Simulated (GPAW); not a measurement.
# TeAs: relaxation of cell and atoms with PBEsol

The system is TeAs.

```
CELL_PARAMETERS angstrom
0.00000 2.96767 2.96767
2.96767 0.00000 2.96767
2.96767 2.96767 0.00000
ATOMIC_POSITIONS crystal
Te 0.50000 0.50000 0.50000
As 0.00000 0.00000 0.00000
```

The cell comes from a database or a generator and needn't be the stable form of this composition.

```yaml
Program: GPAW 26.7.0
Task: relaxation of cell and atoms
Functional: PBEsol
Potentials_or_basis: PAW data sets generated in the run's folder for this functional
Cutoff: 600 eV
Basis: pw
k_mesh: 8 × 8 × 8
Occupations: fermi-dirac, width 0.05 eV
Spin: no spin polarisation
Target_pressure: 20 GPa
Maxiter: 150
Optimizer: BFGS
Fmax: 0.02 eV/Å
Max_steps: 60
Target_pressure: 20 GPa
Convergence: density=1e-05 forces=0.0001
```

```
Relaxed volume                                         : 20.69 Å³/atom
Relaxed cell                                           : a = 3.882 Å, b = 3.882 Å, c = 3.882 Å, α = 60.00°, β = 60.00°, γ = 60.00°
Space group after relaxing (to 0.05 Å)                 : Fm-3m (No. 225)
Energy change on relaxing (the enthalpy is what falls) : +213.7 meV/atom
Ionic steps                                            : 5
Pressure after relaxing                                : 20.0 GPa
Band gap on the k mesh                                 : none (metal or under the smearing width)
```

The path:
```csv
step,energy change (eV),largest force (eV/Å),pressure (GPa),volume (Å³)
1,0.0000,0.0000,-3.10,52.27
2,-0.0107,0.0000,2.59,48.22
3,0.6032,0.0000,24.76,40.11
4,0.4118,0.0000,19.55,41.50
5,0.4274,0.0000,19.99,41.38
```

Final structure:
```yaml
crystal:
  lattice:
    - [0.00000, 2.74519, 2.74519]
    - [2.74519, 0.00000, 2.74519]
    - [2.74519, 2.74519, 0.00000]
  atoms:
    - { symbol: Te, position: [0.50000, 0.50000, 0.50000] }
    - { symbol: As, position: [0.00000, 0.00000, 0.00000] }
```

Levels at points of the mesh, in eV from the Fermi level:
| k point | band 2 | band 3 | band 4 | band 5 | band 6 | band 7 | band 8 | band 9 |
| --- | --- | --- | --- | --- | --- | --- | --- | --- |
| (0.00, 0.00, 0.00) | -5.69 | -3.25 | -3.25 | -3.25 | 2.86 | 2.86 | 2.86 | 4.35 |
| (0.50, 0.50, 0.00) | -9.63 | -8.46 | -5.77 | -5.77 | 0.90 | 5.41 | 5.41 | 7.89 |
| (0.50, 0.50, 0.50) | -12.72 | -2.24 | -2.24 | -1.86 | -1.86 | -1.16 | -0.36 | 9.24 |

Wall time 27 s on 1 thread of AMD EPYC 9R45 96-Core Processor (Zen 5), with other jobs on the host, peak memory 0.21 GiB.

Caveat: the real-space grid changes only in steps as the cell moves; the volume moved by over 15 % at a fixed basis, so the end points are rough. Spin-orbit coupling is left out, which matters for the levels of Te.
